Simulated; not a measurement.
# Molecular dynamics of TcAgO4

Input:

```yaml
accuracy: low
crystal:
  lattice:
    - [5.459678, 0.0, 0.0]
    - [0.0, 5.459678, 0.0]
    - [0.0, 0.0, 11.886059]
  atoms:
    - { symbol: Tc, position: [0.0, 0.0, 0.5] }
    - { symbol: Tc, position: [0.5, 0.0, 0.25] }
    - { symbol: Ag, position: [0.0, 0.0, 0.0] }
    - { symbol: Ag, position: [0.0, 0.5, 0.25] }
    - { symbol: O, position: [0.1352963, 0.2329677, 0.4159803] }
    - { symbol: O, position: [0.7329677, 0.8647037, 0.1659803] }
    - { symbol: O, position: [0.2670323, 0.1352963, 0.1659803] }
    - { symbol: O, position: [0.3647037, 0.2670323, 0.9159803] }
    - { symbol: O, position: [0.6352963, 0.2329677, 0.3340197] }
    - { symbol: O, position: [0.2329677, 0.8647037, 0.5840197] }
    - { symbol: O, position: [0.2670323, 0.6352963, 0.0840197] }
    - { symbol: O, position: [0.3647037, 0.7670323, 0.3340197] }
    - { symbol: Tc, position: [0.5, 0.5, 0.0] }
    - { symbol: Tc, position: [0.0, 0.5, 0.75] }
    - { symbol: Ag, position: [0.5, 0.5, 0.5] }
    - { symbol: Ag, position: [0.5, 0.0, 0.75] }
    - { symbol: O, position: [0.6352963, 0.7329677, 0.9159803] }
    - { symbol: O, position: [0.2329677, 0.3647037, 0.6659803] }
    - { symbol: O, position: [0.7670323, 0.6352963, 0.6659803] }
    - { symbol: O, position: [0.8647037, 0.7670323, 0.4159803] }
    - { symbol: O, position: [0.1352963, 0.7329677, 0.8340197] }
    - { symbol: O, position: [0.7329677, 0.3647037, 0.0840197] }
    - { symbol: O, position: [0.7670323, 0.1352963, 0.5840197] }
    - { symbol: O, position: [0.8647037, 0.2670323, 0.8340197] }
basis:
  ecutwfc: 600.0
kpoints:
  mp_grid: { grid: [2, 2, 1] }
hamiltonian:
  xc: pbe
scf:
  occupations: { method: fermi_dirac, width: 0.36 }
  lower_state_search: "off"
md:
  timestep: 1.12
  n_steps: 150
  ensemble: nvt_langevin
  temperature: 4200.0
  initial_velocities: maxwell_boltzmann
  seed: 184335
  friction: 0.02
```

Launched with:

```bash
$ dft run input.yaml --threads 2 --pin off --max-ram 5120MiB --backend cpu --events-out ev --progress --plain --runs-dir out
```

It starts from an unrelaxed structure (largest force component 0.96 eV/Å).

Output, in part (step lines):

```
md step     0: t =     0.00 fs  T =  4025.0 K  F+E_penalty+E_count = -61020.73325364 eV  E_kin = 12.486516 eV  (13 SCF iters)
md step     1: t =     1.12 fs  T =  4223.7 K  F+E_penalty+E_count = -61020.67526771 eV  E_kin = 13.102868 eV  (8 SCF iters)
md step     2: t =     2.24 fs  T =  4156.7 K  F+E_penalty+E_count = -61020.46815352 eV  E_kin = 12.894957 eV  (8 SCF iters)
md step     3: t =     3.36 fs  T =  4324.0 K  F+E_penalty+E_count = -61020.15533246 eV  E_kin = 13.414060 eV  (8 SCF iters)
md step     4: t =     4.48 fs  T =  4370.1 K  F+E_penalty+E_count = -61019.73160074 eV  E_kin = 13.557014 eV  (9 SCF iters)
md step     5: t =     5.60 fs  T =  3930.8 K  F+E_penalty+E_count = -61019.19343059 eV  E_kin = 12.194372 eV  (7 SCF iters)
md step     6: t =     6.72 fs  T =  4049.4 K  F+E_penalty+E_count = -61018.59395736 eV  E_kin = 12.562140 eV  (7 SCF iters)
md step     7: t =     7.84 fs  T =  4126.5 K  F+E_penalty+E_count = -61017.94884430 eV  E_kin = 12.801407 eV  (7 SCF iters)
[... lines left out ...]
md step   150: t =   168.00 fs  T =  5240.8 K  F+E_penalty+E_count = -61005.48298581 eV  E_kin = 16.258268 eV  (9 SCF iters)
```

The steps, from the saved trajectory:

```json
{"time (fs)": "0", "T (K)": "4025", "potential energy less start (eV)": "0.000"}
{"time (fs)": "5.6", "T (K)": "3931", "potential energy less start (eV)": "1.540"}
{"time (fs)": "11.2", "T (K)": "3476", "potential energy less start (eV)": "4.224"}
{"time (fs)": "16.8", "T (K)": "3506", "potential energy less start (eV)": "5.868"}
{"time (fs)": "22.4", "T (K)": "3025", "potential energy less start (eV)": "7.266"}
{"time (fs)": "28", "T (K)": "3329", "potential energy less start (eV)": "8.124"}
{"time (fs)": "33.6", "T (K)": "4146", "potential energy less start (eV)": "8.750"}
{"time (fs)": "39.2", "T (K)": "4151", "potential energy less start (eV)": "9.459"}
{"time (fs)": "44.8", "T (K)": "4286", "potential energy less start (eV)": "9.012"}
{"time (fs)": "50.4", "T (K)": "3834", "potential energy less start (eV)": "10.046"}
{"time (fs)": "56", "T (K)": "3490", "potential energy less start (eV)": "11.123"}
{"time (fs)": "61.6", "T (K)": "3080", "potential energy less start (eV)": "12.295"}
{"time (fs)": "67.2", "T (K)": "2944", "potential energy less start (eV)": "11.629"}
{"time (fs)": "72.8", "T (K)": "3522", "potential energy less start (eV)": "11.000"}
{"time (fs)": "78.4", "T (K)": "4311", "potential energy less start (eV)": "10.691"}
{"time (fs)": "84", "T (K)": "4144", "potential energy less start (eV)": "9.876"}
{"time (fs)": "89.6", "T (K)": "4927", "potential energy less start (eV)": "8.483"}
{"time (fs)": "95.2", "T (K)": "5202", "potential energy less start (eV)": "7.967"}
{"time (fs)": "100.8", "T (K)": "4170", "potential energy less start (eV)": "10.873"}
{"time (fs)": "106.4", "T (K)": "3931", "potential energy less start (eV)": "14.161"}
{"time (fs)": "112", "T (K)": "3756", "potential energy less start (eV)": "15.004"}
{"time (fs)": "117.6", "T (K)": "3985", "potential energy less start (eV)": "15.340"}
{"time (fs)": "123.2", "T (K)": "4498", "potential energy less start (eV)": "15.456"}
{"time (fs)": "128.8", "T (K)": "4433", "potential energy less start (eV)": "15.330"}
{"time (fs)": "134.4", "T (K)": "5161", "potential energy less start (eV)": "14.629"}
{"time (fs)": "140", "T (K)": "4312", "potential energy less start (eV)": "14.316"}
{"time (fs)": "145.6", "T (K)": "4686", "potential energy less start (eV)": "15.440"}
{"time (fs)": "151.2", "T (K)": "3558", "potential energy less start (eV)": "17.681"}
{"time (fs)": "156.8", "T (K)": "4125", "potential energy less start (eV)": "17.540"}
{"time (fs)": "162.4", "T (K)": "5047", "potential energy less start (eV)": "15.774"}
{"time (fs)": "168", "T (K)": "5241", "potential energy less start (eV)": "15.250"}
```

All steps were run. A run of 0.17 ps of so small a system gives no equilibrium averages. Limits of this set-up: coarse k mesh, low accuracy level.

Mean squared displacements from the first frame to the last, about the centre of mass: Tc 0.19 Å², Ag 0.38 Å², O 1.38 Å².

Last frame:

```xyz
24
Lattice="5.4597 0.0000 0.0000 0.0000 5.4597 0.0000 0.0000 0.0000 11.8861" Properties=species:S:1:pos:R:3
Tc -0.281 0.017 5.924
Tc 2.559 0.192 3.667
Ag 0.377 0.067 -0.731
Ag -0.025 2.576 3.493
O 0.976 1.111 5.487
O 3.600 4.377 2.576
O 0.920 0.534 2.991
O 2.491 1.262 10.969
O 3.375 1.768 2.606
O 0.543 4.982 7.598
O 1.583 4.476 0.652
O 3.494 5.111 5.257
Tc 2.568 2.932 0.164
Tc -0.204 3.030 8.739
Ag 2.766 3.192 5.494
Ag 2.848 0.575 8.860
O 3.077 4.516 11.212
O 0.048 3.079 6.867
O 3.708 3.543 8.925
O 5.986 4.228 5.042
O 1.225 3.701 9.597
O 4.044 2.518 0.968
O 4.142 1.756 5.476
O 5.043 1.378 9.267
```

The run took 22 min on 2 threads of Arm Neoverse V2, on a shared host, peak memory 1.4 GiB.
